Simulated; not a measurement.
# GaN₂H (triplet): wB97M-V, B2PLYP, RPA-PBE over vertical spin and charge gaps and displaced geometries, cc-pVDZ

How well do these functionals follow the top wave-function level for GaN₂H (triplet) over vertical spin and charge gaps and displaced geometries?

The runs use an electronic-structure code, Gaussian basis; cc-pVDZ, all electrons in the functionals, frozen cores in the correlation of double hybrids and RPA.

Plan: wB97M-V, B2PLYP, RPA-PBE, at charge 0, triplet; charge 0, singlet; charge 0, quintet; charge 1, doublet; charge 1, quartet; displaced geometry v1; displaced geometry v2.

34 further runs of the same task are left out: 4 for a known fault of the program, 11 that didn't finish, 19 set aside as unsound or not needed.

## Step 1: The system

The geometry is a PBE0/def2-TZVP stationary point (not a proven minimum). No spin-orbit coupling is included. The filled d shell of Ga may be among the frozen orbitals whatever the setting's name suggests; the logs give the count.

4 atoms, charge 0, spin multiplicity 3.

Atoms are counted from 1 here; the program's logs count them from 0.

Bond lengths: Ga1–N2 1.931 Å, N2–N3 1.221 Å, N3–H4 1.025 Å. Angles: Ga1–N2–N3 159.6°, N2–N3–H4 120.5°.

As a file:

```tsv
atom	x (Å)	y (Å)	z (Å)
Ga1	0.0000	-0.1284	2.2160
N2	0.0001	0.0271	0.2915
N3	0.0000	-0.3041	-0.8838
H4	-0.0001	0.4054	-1.6237
```

No dispersion term is added; wB97M-V holds VV10 nonlocal correlation.

The geometry shown and the zero of energy belong to the point charge 0, triplet. The yardstick, UCCSDT(Q), and other wave-function levels (R restricted, U unrestricted, valence and pair active spaces) come from earlier runs.

## Step 2: wB97M-V, charge 0, triplet

File in.yaml:

```yaml
crystal:
  periodic: [false, false, false]
  atoms:
    - {symbol: Ga, position_ang: [0.000012, -0.128408, 2.216041]}
    - {symbol: N, position_ang: [0.000052, 0.027110, 0.291499]}
    - {symbol: N, position_ang: [0.000009, -0.304058, -0.883846]}
    - {symbol: H, position_ang: [-0.000074, 0.405356, -1.623694]}
basis:
  gaussian: {orbitals: cc-pVDZ}
magnetization: {spin_polarized: true, initial_magnetization: 2}
hamiltonian: {xc: {name: wB97M-V}}
output: {forces: true, orbitals: {seedname: orbitals}}
```

Launch:

```console
> dft run in.yaml --threads 1 --pin off --events-out ev --progress --plain --max-ram 2393MiB
```

The program printed (excerpt; [...] marks lines left out):

```text
Functional definition: wB97M-V
  name "wB97M-V"
  cite "Mardirossian & Head-Gordon, J. Chem. Phys. 144, 214110 (2016) doi:10.1063/1.4952647"
  cite "Becke, J. Chem. Phys. 107, 8554 (1997) doi:10.1063/1.475007"
  cite "Vydrov & Van Voorhis, J. Chem. Phys. 133, 244103 (2010) doi:10.1063/1.3521275"
  # Of w^i u^j: cxij and so on, Table III.
[...]
  gx(w, u) = 1 - cx + cx01*u + cx10*w
  gss(w, u) = css00 + css04*u^4 + css10*w + css20*w^2 + css43*w^4*u^3
  gos(w, u) = cos00 + cos10*w + (cos20 + cos21*u)*w^2 + (cos60 + cos61*u)*w^6
[...]
      + integral(e_c_pw_mod_opposite_spin*gos(b97_w_opposite, b97_u_opposite)) + vv10(b, c)
642 factors; integrals over basis functions are off by at most 1.5e-3 eV
162 factors; integrals over basis functions are off by at most 8.3e-6 eV
[...]
mean field -55367.38691172 eV, -2034.7139396428 hartree, gradient 4.6e-5 eV, S^2 2.006753; 0 other end points of the search recorded, 0 dependent functions left out
[...]
reference -55367.38694734 eV, -2034.7139409518 hartree; 24, 22 occupied and 36, 38 virtual orbitals, 642 factors
Total energy: -55367.38694734 eV, -2034.7139409518 hartree
Atom 0 at     0.000012    -0.128408     2.216041 Å, force     0.000026     0.003888     0.058204 eV/Å
Atom 1 at     0.000052     0.027110     0.291499 Å, force    -0.000035     0.205062     0.616246 eV/Å
Atom 2 at     0.000009    -0.304058    -0.883846 Å, force     0.000017    -0.462689    -0.464468 eV/Å
Atom 3 at    -0.000074     0.405356    -1.623694 Å, force    -0.000007     0.253740    -0.209982 eV/Å
Dipole moment:    -0.000037     0.176358    -0.124879 e Å
```

Run time: 12 s. Hardware: 1 thread of Arm Neoverse V2, shared host; peak memory 0.25 GiB.

From the report: ⟨S²⟩ of the determinant 2.007 (pure triplet: 2.00).

## Step 3: wB97M-V, charge 0, singlet

in.yaml: that of step 2 with these lines changed.

```diff
@@ -9,4 +9,4 @@
   gaussian: {orbitals: cc-pVDZ}
-magnetization: {spin_polarized: true, initial_magnetization: 2}
+magnetization: {spin_polarized: true, initial_magnetization: 0}
 hamiltonian: {xc: {name: wB97M-V}}
-output: {forces: true, orbitals: {seedname: orbitals}}
+output: {orbitals: {seedname: orbitals}}
```

Launched as before.

The program printed (excerpt; [...] marks lines left out):

```text
Functional definition: wB97M-V
  name "wB97M-V"
  cite "Mardirossian & Head-Gordon, J. Chem. Phys. 144, 214110 (2016) doi:10.1063/1.4952647"
  cite "Becke, J. Chem. Phys. 107, 8554 (1997) doi:10.1063/1.475007"
  cite "Vydrov & Van Voorhis, J. Chem. Phys. 133, 244103 (2010) doi:10.1063/1.3521275"
  # Of w^i u^j: cxij and so on, Table III.
[...]
  gx(w, u) = 1 - cx + cx01*u + cx10*w
  gss(w, u) = css00 + css04*u^4 + css10*w + css20*w^2 + css43*w^4*u^3
  gos(w, u) = cos00 + cos10*w + (cos20 + cos21*u)*w^2 + (cos60 + cos61*u)*w^6
[...]
      + integral(e_c_pw_mod_opposite_spin*gos(b97_w_opposite, b97_u_opposite)) + vv10(b, c)
642 factors; integrals over basis functions are off by at most 1.5e-3 eV
162 factors; integrals over basis functions are off by at most 8.3e-6 eV
[...]
mean field -55367.81240053 eV, -2034.7295760684 hartree, gradient 1.1e-5 eV, S^2 0.000000; 3 other end points of the search recorded, 0 dependent functions left out
reference -55367.81243700 eV, -2034.7295774087 hartree; 23, 23 occupied and 37, 37 virtual orbitals, 642 factors
Total energy: -55367.81243700 eV, -2034.7295774087 hartree
```

Run time: 14 s. Hardware: 1 thread of Arm Neoverse V2, shared host; peak memory 0.26 GiB.

From the report: ⟨S²⟩ of the determinant 0.000 (pure singlet: 0.00).

From charge 0, triplet: -9.8 kcal/mol.

## Step 4: wB97M-V, charge 0, quintet

in.yaml: that of step 3 with these lines changed.

```diff
@@ -9,4 +9,4 @@
   gaussian: {orbitals: cc-pVDZ}
-magnetization: {spin_polarized: true, initial_magnetization: 0}
+magnetization: {spin_polarized: true, initial_magnetization: 4}
 hamiltonian: {xc: {name: wB97M-V}}
-output: {orbitals: {seedname: orbitals}}
+output: {forces: true, orbitals: {seedname: orbitals}}
```

Same command.

The program printed (excerpt; [...] marks lines left out):

```text
Functional definition: wB97M-V
  name "wB97M-V"
  cite "Mardirossian & Head-Gordon, J. Chem. Phys. 144, 214110 (2016) doi:10.1063/1.4952647"
  cite "Becke, J. Chem. Phys. 107, 8554 (1997) doi:10.1063/1.475007"
  cite "Vydrov & Van Voorhis, J. Chem. Phys. 133, 244103 (2010) doi:10.1063/1.3521275"
  # Of w^i u^j: cxij and so on, Table III.
[...]
  gx(w, u) = 1 - cx + cx01*u + cx10*w
  gss(w, u) = css00 + css04*u^4 + css10*w + css20*w^2 + css43*w^4*u^3
  gos(w, u) = cos00 + cos10*w + (cos20 + cos21*u)*w^2 + (cos60 + cos61*u)*w^6
[...]
      + integral(e_c_pw_mod_opposite_spin*gos(b97_w_opposite, b97_u_opposite)) + vv10(b, c)
642 factors; integrals over basis functions are off by at most 1.5e-3 eV
162 factors; integrals over basis functions are off by at most 8.3e-6 eV
[...]
mean field -55363.44317591 eV, -2034.5690100251 hartree, gradient 2.5e-5 eV, S^2 6.007620; 2 other end points of the search recorded, 0 dependent functions left out
[...]
reference -55363.44320848 eV, -2034.5690112222 hartree; 25, 21 occupied and 35, 39 virtual orbitals, 642 factors
Total energy: -55363.44320848 eV, -2034.5690112222 hartree
Atom 0 at     0.000012    -0.128408     2.216041 Å, force     0.000056    -0.124618    -0.963667 eV/Å
Atom 1 at     0.000052     0.027110     0.291499 Å, force    -0.000100     0.561319     0.654852 eV/Å
Atom 2 at     0.000009    -0.304058    -0.883846 Å, force     0.000022    -0.930795     0.505763 eV/Å
Atom 3 at    -0.000074     0.405356    -1.623694 Å, force     0.000021     0.494094    -0.196949 eV/Å
Dipole moment:    -0.000039     0.201271    -0.097993 e Å
```

It took 14 s on 1 thread of Arm Neoverse V2, shared host; peak memory 0.25 GiB.

From the report: ⟨S²⟩ of the determinant 6.008 (pure quintet: 6.00).

From charge 0, triplet: +90.9 kcal/mol.

## Step 5: wB97M-V, charge 1, doublet

in.yaml: that of step 4 with these lines changed.

```diff
@@ -9,4 +9,5 @@
   gaussian: {orbitals: cc-pVDZ}
-magnetization: {spin_polarized: true, initial_magnetization: 4}
+total_charge: 1
+magnetization: {spin_polarized: true, initial_magnetization: 1}
 hamiltonian: {xc: {name: wB97M-V}}
-output: {forces: true, orbitals: {seedname: orbitals}}
+output: {orbitals: {seedname: orbitals}}
```

Same command.

The program printed (excerpt; [...] marks lines left out):

```text
Functional definition: wB97M-V
  name "wB97M-V"
  cite "Mardirossian & Head-Gordon, J. Chem. Phys. 144, 214110 (2016) doi:10.1063/1.4952647"
  cite "Becke, J. Chem. Phys. 107, 8554 (1997) doi:10.1063/1.475007"
  cite "Vydrov & Van Voorhis, J. Chem. Phys. 133, 244103 (2010) doi:10.1063/1.3521275"
  # Of w^i u^j: cxij and so on, Table III.
[...]
  gx(w, u) = 1 - cx + cx01*u + cx10*w
  gss(w, u) = css00 + css04*u^4 + css10*w + css20*w^2 + css43*w^4*u^3
  gos(w, u) = cos00 + cos10*w + (cos20 + cos21*u)*w^2 + (cos60 + cos61*u)*w^6
[...]
      + integral(e_c_pw_mod_opposite_spin*gos(b97_w_opposite, b97_u_opposite)) + vv10(b, c)
642 factors; integrals over basis functions are off by at most 1.5e-3 eV
162 factors; integrals over basis functions are off by at most 8.3e-6 eV
[...]
mean field -55360.62484597 eV, -2034.4654383102 hartree, gradient 3.9e-5 eV, S^2 0.754215; 2 other end points of the search recorded, 0 dependent functions left out
reference -55360.62488097 eV, -2034.4654395963 hartree; 23, 22 occupied and 37, 38 virtual orbitals, 642 factors
Total energy: -55360.62488097 eV, -2034.4654395963 hartree
```

Run time: 13 s. Hardware: 1 thread of Arm Neoverse V2, shared host; peak memory 0.25 GiB.

From the report: ⟨S²⟩ of the determinant 0.754 (pure doublet: 0.75).

From charge 0, triplet: +155.9 kcal/mol.

## Step 6: wB97M-V, charge 1, quartet

in.yaml: that of step 5 with these lines changed.

```diff
@@ -10,4 +10,4 @@
 total_charge: 1
-magnetization: {spin_polarized: true, initial_magnetization: 1}
+magnetization: {spin_polarized: true, initial_magnetization: 3}
 hamiltonian: {xc: {name: wB97M-V}}
-output: {orbitals: {seedname: orbitals}}
+output: {forces: true, orbitals: {seedname: orbitals}}
```

Same command.

The program printed (excerpt; [...] marks lines left out):

```text
Functional definition: wB97M-V
  name "wB97M-V"
  cite "Mardirossian & Head-Gordon, J. Chem. Phys. 144, 214110 (2016) doi:10.1063/1.4952647"
  cite "Becke, J. Chem. Phys. 107, 8554 (1997) doi:10.1063/1.475007"
  cite "Vydrov & Van Voorhis, J. Chem. Phys. 133, 244103 (2010) doi:10.1063/1.3521275"
  # Of w^i u^j: cxij and so on, Table III.
[...]
  gx(w, u) = 1 - cx + cx01*u + cx10*w
  gss(w, u) = css00 + css04*u^4 + css10*w + css20*w^2 + css43*w^4*u^3
  gos(w, u) = cos00 + cos10*w + (cos20 + cos21*u)*w^2 + (cos60 + cos61*u)*w^6
[...]
      + integral(e_c_pw_mod_opposite_spin*gos(b97_w_opposite, b97_u_opposite)) + vv10(b, c)
642 factors; integrals over basis functions are off by at most 1.5e-3 eV
162 factors; integrals over basis functions are off by at most 8.3e-6 eV
[...]
mean field -55357.69969781 eV, -2034.3579410982 hartree, gradient 5.8e-5 eV, S^2 3.761548; 4 other end points of the search recorded, 0 dependent functions left out
[...]
reference -55357.69973406 eV, -2034.3579424301 hartree; 24, 21 occupied and 36, 39 virtual orbitals, 642 factors
Total energy: -55357.69973406 eV, -2034.3579424301 hartree
Atom 0 at     0.000012    -0.128408     2.216041 Å, force     0.000102     0.144657    -2.556759 eV/Å
Atom 1 at     0.000052     0.027110     0.291499 Å, force    -0.000191    -0.495918     1.349292 eV/Å
Atom 2 at     0.000009    -0.304058    -0.883846 Å, force     0.000090     0.044502     1.713731 eV/Å
Atom 3 at    -0.000074     0.405356    -1.623694 Å, force    -0.000001     0.306759    -0.506264 eV/Å
Dipole moment:    -0.000047     0.149597     0.126617 e Å
```

It took 14 s on 1 thread of Arm Neoverse V2, shared host; peak memory 0.25 GiB.

From the report: ⟨S²⟩ of the determinant 3.762 (pure quartet: 3.75).

From charge 0, triplet: +223.4 kcal/mol.

## Step 7: wB97M-V, displaced geometry v1

File in.yaml:

```yaml
crystal:
  periodic: [false, false, false]
  atoms:
    - {symbol: Ga, position_ang: [0.002349, -0.130253, 2.238262]}
    - {symbol: N, position_ang: [0.001556, 0.009123, 0.302567]}
    - {symbol: N, position_ang: [0.049477, -0.262735, -0.915391]}
    - {symbol: H, position_ang: [-0.053383, 0.383865, -1.625437]}
basis:
  gaussian: {orbitals: cc-pVDZ}
magnetization: {spin_polarized: true, initial_magnetization: 2}
hamiltonian: {xc: {name: wB97M-V}}
output: {orbitals: {seedname: orbitals}}
```

Launched as before.

The program printed (excerpt; [...] marks lines left out):

```text
Functional definition: wB97M-V
  name "wB97M-V"
  cite "Mardirossian & Head-Gordon, J. Chem. Phys. 144, 214110 (2016) doi:10.1063/1.4952647"
  cite "Becke, J. Chem. Phys. 107, 8554 (1997) doi:10.1063/1.475007"
  cite "Vydrov & Van Voorhis, J. Chem. Phys. 133, 244103 (2010) doi:10.1063/1.3521275"
  # Of w^i u^j: cxij and so on, Table III.
[...]
  gx(w, u) = 1 - cx + cx01*u + cx10*w
  gss(w, u) = css00 + css04*u^4 + css10*w + css20*w^2 + css43*w^4*u^3
  gos(w, u) = cos00 + cos10*w + (cos20 + cos21*u)*w^2 + (cos60 + cos61*u)*w^6
[...]
      + integral(e_c_pw_mod_opposite_spin*gos(b97_w_opposite, b97_u_opposite)) + vv10(b, c)
640 factors; integrals over basis functions are off by at most 1.3e-3 eV
162 factors; integrals over basis functions are off by at most 8.3e-6 eV
[...]
mean field -55367.26605861 eV, -2034.7094983731 hartree, gradient 4.0e-5 eV, S^2 2.006476; 0 other end points of the search recorded, 0 dependent functions left out
reference -55367.26609417 eV, -2034.7094996798 hartree; 24, 22 occupied and 36, 38 virtual orbitals, 640 factors
Total energy: -55367.26609417 eV, -2034.7094996798 hartree
```

It took 10 s on 1 thread of Arm Neoverse V2, shared host; peak memory 0.25 GiB.

From the report: ⟨S²⟩ of the determinant 2.006 (pure triplet: 2.00).

From charge 0, triplet: +2.8 kcal/mol.

## Step 8: wB97M-V, displaced geometry v2

File in.yaml:

```yaml
crystal:
  periodic: [false, false, false]
  atoms:
    - {symbol: Ga, position_ang: [0.064581, -0.104659, 2.206882]}
    - {symbol: N, position_ang: [-0.100254, 0.059233, 0.293934]}
    - {symbol: N, position_ang: [-0.023676, -0.304359, -0.889591]}
    - {symbol: H, position_ang: [0.059349, 0.349785, -1.611225]}
basis:
  gaussian: {orbitals: cc-pVDZ}
magnetization: {spin_polarized: true, initial_magnetization: 2}
hamiltonian: {xc: {name: wB97M-V}}
output: {orbitals: {seedname: orbitals}}
```

The command is unchanged.

The program printed (excerpt; [...] marks lines left out):

```text
Functional definition: wB97M-V
  name "wB97M-V"
  cite "Mardirossian & Head-Gordon, J. Chem. Phys. 144, 214110 (2016) doi:10.1063/1.4952647"
  cite "Becke, J. Chem. Phys. 107, 8554 (1997) doi:10.1063/1.475007"
  cite "Vydrov & Van Voorhis, J. Chem. Phys. 133, 244103 (2010) doi:10.1063/1.3521275"
  # Of w^i u^j: cxij and so on, Table III.
[...]
  gx(w, u) = 1 - cx + cx01*u + cx10*w
  gss(w, u) = css00 + css04*u^4 + css10*w + css20*w^2 + css43*w^4*u^3
  gos(w, u) = cos00 + cos10*w + (cos20 + cos21*u)*w^2 + (cos60 + cos61*u)*w^6
[...]
      + integral(e_c_pw_mod_opposite_spin*gos(b97_w_opposite, b97_u_opposite)) + vv10(b, c)
640 factors; integrals over basis functions are off by at most 1.3e-3 eV
162 factors; integrals over basis functions are off by at most 8.0e-6 eV
[...]
mean field -55367.31373418 eV, -2034.7112504178 hartree, gradient 7.0e-5 eV, S^2 2.007331; 0 other end points of the search recorded, 0 dependent functions left out
reference -55367.31376979 eV, -2034.7112517267 hartree; 24, 22 occupied and 36, 38 virtual orbitals, 640 factors
Total energy: -55367.31376979 eV, -2034.7112517267 hartree
```

Wall time 10 s (1 thread of Arm Neoverse V2, shared host); peak memory 0.25 GiB.

From the report: ⟨S²⟩ of the determinant 2.007 (pure triplet: 2.00).

From charge 0, triplet: +1.7 kcal/mol.

## Step 9: B2PLYP, charge 0, triplet

File in.yaml:

```yaml
crystal:
  periodic: [false, false, false]
  atoms:
    - {symbol: Ga, position_ang: [0.000012, -0.128408, 2.216041]}
    - {symbol: N, position_ang: [0.000052, 0.027110, 0.291499]}
    - {symbol: N, position_ang: [0.000009, -0.304058, -0.883846]}
    - {symbol: H, position_ang: [-0.000074, 0.405356, -1.623694]}
basis:
  gaussian: {orbitals: cc-pVDZ}
magnetization: {spin_polarized: true, initial_magnetization: 2}
hamiltonian: {xc: {name: B2PLYP}}
correlation: {electrons: outside_noble_gas}
```

The command is unchanged.

The program printed (excerpt; [...] marks lines left out):

```text
Functional definition: B2PLYP
  name "B2PLYP"
  cite "Grimme, J. Chem. Phys. 124, 034108 (2006) doi:10.1063/1.2148954"
  cite "Becke, Phys. Rev. A 38, 3098 (1988) doi:10.1103/PhysRevA.38.3098"
  cite "Lee, Yang & Parr, Phys. Rev. B 37, 785 (1988) doi:10.1103/PhysRevB.37.785"
[...]
642 factors; integrals over basis functions are off by at most 1.5e-3 eV
[...]
mean field -55353.76506300 eV, -2034.2133459355 hartree, gradient 4.7e-6 eV, S^2 2.014376; 1 other end points of the search recorded, 0 dependent functions left out
16 core orbitals not correlated, not the lowest: weight in the atoms' cores, before any rotation towards them, 0.977 or more for the frozen orbitals, at most 0.014 for the correlated occupied ones
reference -55353.76518661 eV, -2034.2133504784 hartree; 8, 6 occupied and 36, 38 virtual orbitals, 642 factors
second order -12.04158754 eV of doubles, -0.00000000 eV of singles
Total energy: -55357.01641525 eV, -2034.3328309270 hartree
```

Wall time 3.3 s (1 thread of Arm Neoverse V2, shared host).

From the report: ⟨S²⟩ of the determinant 2.014 (pure triplet: 2.00).

## Step 10: B2PLYP, charge 0, singlet

in.yaml: that of step 9 with these lines changed.

```diff
@@ -9,3 +9,3 @@
   gaussian: {orbitals: cc-pVDZ}
-magnetization: {spin_polarized: true, initial_magnetization: 2}
+magnetization: {spin_polarized: true, initial_magnetization: 0}
 hamiltonian: {xc: {name: B2PLYP}}
```

Same command.

The program printed (excerpt; [...] marks lines left out):

```text
Functional definition: B2PLYP
  name "B2PLYP"
  cite "Grimme, J. Chem. Phys. 124, 034108 (2006) doi:10.1063/1.2148954"
  cite "Becke, Phys. Rev. A 38, 3098 (1988) doi:10.1103/PhysRevA.38.3098"
  cite "Lee, Yang & Parr, Phys. Rev. B 37, 785 (1988) doi:10.1103/PhysRevB.37.785"
[...]
642 factors; integrals over basis functions are off by at most 1.5e-3 eV
[...]
mean field -55353.96555606 eV, -2034.2207139198 hartree, gradient 3.8e-6 eV, S^2 0.304876; 5 other end points of the search recorded, 0 dependent functions left out
16 core orbitals not correlated, not the lowest: weight in the atoms' cores, before any rotation towards them, 0.986 or more for the frozen orbitals, at most 0.009 for the correlated occupied ones
reference -55353.96568214 eV, -2034.2207185531 hartree; 7, 7 occupied and 37, 37 virtual orbitals, 642 factors
second order -12.59362227 eV of doubles, -0.00000000 eV of singles
Total energy: -55357.36596015 eV, -2034.3456764653 hartree
```

Run time: 7.5 s. Hardware: 1 thread of Arm Neoverse V2, shared host.

From the report: ⟨S²⟩ of the determinant 0.305 (pure singlet: 0.00).

From charge 0, triplet: -8.1 kcal/mol.

## Step 11: B2PLYP, charge 0, quintet

in.yaml: that of step 10 with these lines changed.

```diff
@@ -9,3 +9,3 @@
   gaussian: {orbitals: cc-pVDZ}
-magnetization: {spin_polarized: true, initial_magnetization: 0}
+magnetization: {spin_polarized: true, initial_magnetization: 4}
 hamiltonian: {xc: {name: B2PLYP}}
```

Same command.

The program printed (excerpt; [...] marks lines left out):

```text
Functional definition: B2PLYP
  name "B2PLYP"
  cite "Grimme, J. Chem. Phys. 124, 034108 (2006) doi:10.1063/1.2148954"
  cite "Becke, Phys. Rev. A 38, 3098 (1988) doi:10.1103/PhysRevA.38.3098"
  cite "Lee, Yang & Parr, Phys. Rev. B 37, 785 (1988) doi:10.1103/PhysRevB.37.785"
[...]
642 factors; integrals over basis functions are off by at most 1.5e-3 eV
[...]
mean field -55350.18134506 eV, -2034.0816467307 hartree, gradient 7.4e-6 eV, S^2 6.014736; 3 other end points of the search recorded, 0 dependent functions left out
16 core orbitals not correlated, not the lowest: weight in the atoms' cores, before any rotation towards them, 0.979 or more for the frozen orbitals, at most 0.014 for the correlated occupied ones
reference -55350.18146521 eV, -2034.0816511460 hartree; 9, 5 occupied and 35, 39 virtual orbitals, 642 factors
second order -11.41910618 eV of doubles, -0.00000000 eV of singles
Total energy: -55353.26462388 eV, -2034.1949551372 hartree
```

Run time: 4 s. Hardware: 1 thread of Arm Neoverse V2, shared host.

From the report: ⟨S²⟩ of the determinant 6.015 (pure quintet: 6.00).

From charge 0, triplet: +86.5 kcal/mol.

## Step 12: B2PLYP, charge 1, doublet

in.yaml: that of step 11 with these lines changed.

```diff
@@ -9,3 +9,4 @@
   gaussian: {orbitals: cc-pVDZ}
-magnetization: {spin_polarized: true, initial_magnetization: 4}
+total_charge: 1
+magnetization: {spin_polarized: true, initial_magnetization: 1}
 hamiltonian: {xc: {name: B2PLYP}}
```

The command is unchanged.

The program printed (excerpt; [...] marks lines left out):

```text
Functional definition: B2PLYP
  name "B2PLYP"
  cite "Grimme, J. Chem. Phys. 124, 034108 (2006) doi:10.1063/1.2148954"
  cite "Becke, Phys. Rev. A 38, 3098 (1988) doi:10.1103/PhysRevA.38.3098"
  cite "Lee, Yang & Parr, Phys. Rev. B 37, 785 (1988) doi:10.1103/PhysRevB.37.785"
[...]
642 factors; integrals over basis functions are off by at most 1.5e-3 eV
[...]
mean field -55347.10275695 eV, -2033.9685107041 hartree, gradient 7.3e-6 eV, S^2 0.767245; 4 other end points of the search recorded, 0 dependent functions left out
16 core orbitals not correlated, not the lowest: weight in the atoms' cores, before any rotation towards them, 0.963 or more for the frozen orbitals, at most 0.025 for the correlated occupied ones
reference -55347.10287462 eV, -2033.9685150285 hartree; 7, 6 occupied and 37, 38 virtual orbitals, 642 factors
second order -12.08514584 eV of doubles, -0.00000000 eV of singles
Total energy: -55350.36586399 eV, -2034.0884276763 hartree
```

Run time: 7 s. Hardware: 1 thread of Arm Neoverse V2, shared host.

From the report: ⟨S²⟩ of the determinant 0.767 (pure doublet: 0.75).

From charge 0, triplet: +153.4 kcal/mol.

[end of part 1 of 2]
